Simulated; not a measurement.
# F3H3SiSn: single points with varied inputs, part 2 of 2

Gaussian basis; the settings change from run to run. Earlier steps stand in the parts before.

## 9. r2SCAN0/def2-TZVP

Set apart from the defaults: charge -1, multiplicity 2.

The input, in.yaml:

```yaml
crystal:
  periodic: [false, false, false]
  atoms:
    - {symbol: F, position_ang: [0.564003, -1.688037, 1.562503]}
    - {symbol: Si, position_ang: [0.853529, -0.921738, 0.208342]}
    - {symbol: F, position_ang: [0.855517, -2.009689, -0.941066]}
    - {symbol: F, position_ang: [2.329657, -0.359708, 0.307970]}
    - {symbol: Sn, position_ang: [-0.850244, 0.929420, -0.227557]}
    - {symbol: H, position_ang: [-0.791368, 2.049139, 1.051768]}
    - {symbol: H, position_ang: [-0.466145, 1.702641, -1.693335]}
    - {symbol: H, position_ang: [-2.402748, 0.240771, -0.324525]}
basis:
  gaussian: {orbitals: def2-TZVP}
total_charge: -1
magnetization: {spin_polarized: true, initial_magnetization: 1}
hamiltonian: {xc: {name: r2SCAN0}}
```

Launch:

```console
$ dft run in.yaml --threads 4 --pin off --events-out ev --progress --plain --max-ram 10444MiB
```

Log:

```text
Functional definition: r2SCAN0
  name "r2SCAN0"
  cite "Bursch, Neugebauer, Ehlert & Grimme, J. Chem. Phys. 156, 134105 (2022) doi:10.1063/5.0086040"
  cite "Furness, Kaplan, Ning, Perdew & Sun, J. Phys. Chem. Lett. 11, 8208 (2020) doi:10.1021/acs.jpclett.0c02405"
  cite "Furness, Kaplan, Ning, Perdew & Sun, J. Phys. Chem. Lett. 11, 9248 (2020) doi:10.1021/acs.jpclett.0c03077"
  parent r2scan
  parameter a = 0.25
  parameter k0 = 0.174
  parameter k1 = 0.065
  parameter a1 = 4.9479
  exchange = (1 - a)*r2scan_x(k0 = k0, k1 = k1, a1 = a1) + a*exact_x
  correlation = r2scan_c
1329 factors; their error is unknown
mean field evaluation 1: about -21909.5899 eV, gradient 1.9e1 eV
mean field evaluation 2: about -21906.8062 eV, gradient 3.2e1 eV
mean field evaluation 4: about -21912.6576 eV, gradient 1.2e0 eV
mean field evaluation 8: about -21912.6810 eV, gradient 1.7e-1 eV
mean field evaluation 16: about -21912.8217 eV, gradient 1.4e-2 eV
mean field evaluation 32: about -21912.8221 eV, gradient 5.9e-6 eV
mean field evaluation 64: about -21912.8221 eV, gradient 2.3e-5 eV
mean field evaluation 96: about -21912.3854 eV, gradient 5.0e0 eV
mean field evaluation 128: about -21912.8210 eV, gradient 7.8e-2 eV
mean field -21912.82214135 eV, -805.2813606504 hartree, gradient 9.4e-6 eV, S^2 0.755976; 16 other end points of the search recorded, 0 dependent functions left out
reference -21912.82216124 eV, -805.2813613813 hartree; 34, 33 occupied and 164, 165 virtual orbitals, 1329 factors
Total energy: -21912.82216124 eV, -805.2813613813 hartree
```

It took 1.9 min on 4 threads of Arm Neoverse V2, shared host; peak memory 1.1 GiB.

⟨S²⟩ 0.756.

## 10. wB97X-V/def2-TZVPD

Changes to in.yaml since step 9:

```diff
@@ -12,5 +12,4 @@
 basis:
-  gaussian: {orbitals: def2-TZVP}
-total_charge: -1
-magnetization: {spin_polarized: true, initial_magnetization: 1}
-hamiltonian: {xc: {name: r2SCAN0}}
+  gaussian: {orbitals: def2-TZVPD}
+hamiltonian: {xc: {name: wB97X-V}}
+output: {forces: true}
```

Launched as before.

Log:

```text
Functional definition: wB97X-V
  name "wB97X-V"
  cite "Mardirossian & Head-Gordon, Phys. Chem. Chem. Phys. 16, 9904 (2014) doi:10.1039/C3CP54374A"
  cite "Becke, J. Chem. Phys. 107, 8554 (1997) doi:10.1063/1.475007"
  cite "Vydrov & Van Voorhis, J. Chem. Phys. 133, 244103 (2010) doi:10.1063/1.3521275"
  parameter omega = 0.3/bohr
  parameter cx = 0.167
  parameter cx1 = 0.603
  parameter cx2 = 1.194
  parameter css0 = 0.556
  parameter css1 = -0.257
  parameter cos0 = 1.219
  parameter cos1 = -1.850
  parameter b = 6.0
  parameter c = 0.01
  exchange = spin_sum(e_x_unif_sr(omega)*poly(b97_u_x, 1 - cx, cx1, cx2)) + cx*exact_x_sr(omega) + exact_x_lr(omega)
  correlation = spin_sum(e_c_pw_same_spin*poly(b97_u_same, css0, css1))
      + integral(e_c_pw_opposite_spin*poly(b97_u_opposite, cos0, cos1)) + vv10(b, c)
1492 factors; their error is unknown
448 factors; integrals over basis functions are off by at most 3.1e-5 eV
mean field evaluation 1: about -21909.4030 eV, gradient 5.1e1 eV
mean field evaluation 2: about -21909.0443 eV, gradient 5.9e1 eV
mean field evaluation 4: about -21913.3351 eV, gradient 8.8e-1 eV
mean field evaluation 8: about -21913.4071 eV, gradient 1.4e-1 eV
mean field evaluation 16: about -21913.4071 eV, gradient 7.2e-6 eV
mean field -21913.40713280 eV, -805.3028586896 hartree, gradient 7.2e-6 eV, S^2 0.000000; 0 other end points of the search recorded, 0 dependent functions left out
the calculation of the forces begins
reference -21913.40712922 eV, -805.3028585578 hartree; 33, 33 occupied and 213, 213 virtual orbitals, 1492 factors
Total energy: -21913.40712922 eV, -805.3028585578 hartree
Atom 0 at     0.564003    -1.688037     1.562503 Å, force    -0.037681    -0.091932     0.165514 eV/Å
Atom 1 at     0.853529    -0.921738     0.208342 Å, force    -0.165132     0.179533    -0.042085 eV/Å
Atom 2 at     0.855517    -2.009689    -0.941066 Å, force    -0.002093    -0.131363    -0.141783 eV/Å
Atom 3 at     2.329657    -0.359708     0.307970 Å, force     0.179096     0.071945     0.011714 eV/Å
Atom 4 at    -0.850244     0.929420    -0.227557 Å, force    -0.019939     0.021422    -0.005022 eV/Å
Atom 5 at    -0.791368     2.049139     1.051768 Å, force    -0.003377    -0.047964    -0.056400 eV/Å
Atom 6 at    -0.466145     1.702641    -1.693335 Å, force    -0.017600    -0.033072     0.064128 eV/Å
Atom 7 at    -2.402748     0.240771    -0.324525 Å, force     0.066728     0.031432     0.003934 eV/Å
Dipole moment:    -0.287678     0.312890    -0.073717 e Å
```

It took 13 s on 4 threads of Arm Neoverse V2, shared host; peak memory 1 GiB.

Largest force 0.248 eV/Å, dipole 2.07 D.

## 11. The runs in one table

```tsv
level	charge	multiplicity	geometry	functions	energy (eV)	time
revPBE0/def2-SVP	0	1	relaxed	101	-21899.437	1.4 s
RPBE/def2-TZVPP	0	1	shaken	227	-21917.154	2.3 s
B97/def2-SVP	0	1	relaxed	101	-21900.690	2.6 s
LC-wPBE/x2c-TZVPPall	1	2	relaxed, point charge	237	-184153.016	17 s
SVWN5/def2-SVPD	0	1	relaxed	149	-21833.809	1.1 s
PBEsol/x2c-TZVPPall	0	1	relaxed	237	-184045.784	2.4 s
wB97M-V/STO-3G	0	1	scaled	54	-178195.624	2.4 s
r2SCAN0/def2-TZVP	-1	2	relaxed	198	-21912.822	1.9 min
wB97X-V/def2-TZVPD	0	1	relaxed	246	-21913.407	13 s
```

## 12. Results

The summary covers parts 1 to 2.

```
                                         quantity                       value
                                             runs                           9
                                         quickest      SVWN5/def2-SVPD, 1.1 s
                                          slowest  r2SCAN0/def2-TZVP, 1.9 min
spread of total energies, same state and geometry                 162212.0 eV
                  dipole, same state and geometry              1.93 to 2.28 D
```

In words: r2SCAN0/def2-TZVP took 98 times as long as SVWN5/def2-SVPD. The jobs differ in tasks and options as well as level. Total energies at one charge and spin differ by 162212 eV between levels, so only differences within one level mean anything. Some of these runs are scalar-relativistic and others not, which shifts the totals of all-electron atoms past neon by eV; core potentials, where a basis has them, take the core out of the total altogether. At the PBE0-D4/def2-TZVP geometry and in the same state, runs without warnings or point charges leave forces up to 1.76 eV/Å (SVWN5/def2-SVPD), against 5.9 eV/Å where the atoms were moved. At that geometry and state the dipole changes by 18 % between the lowest and highest value.
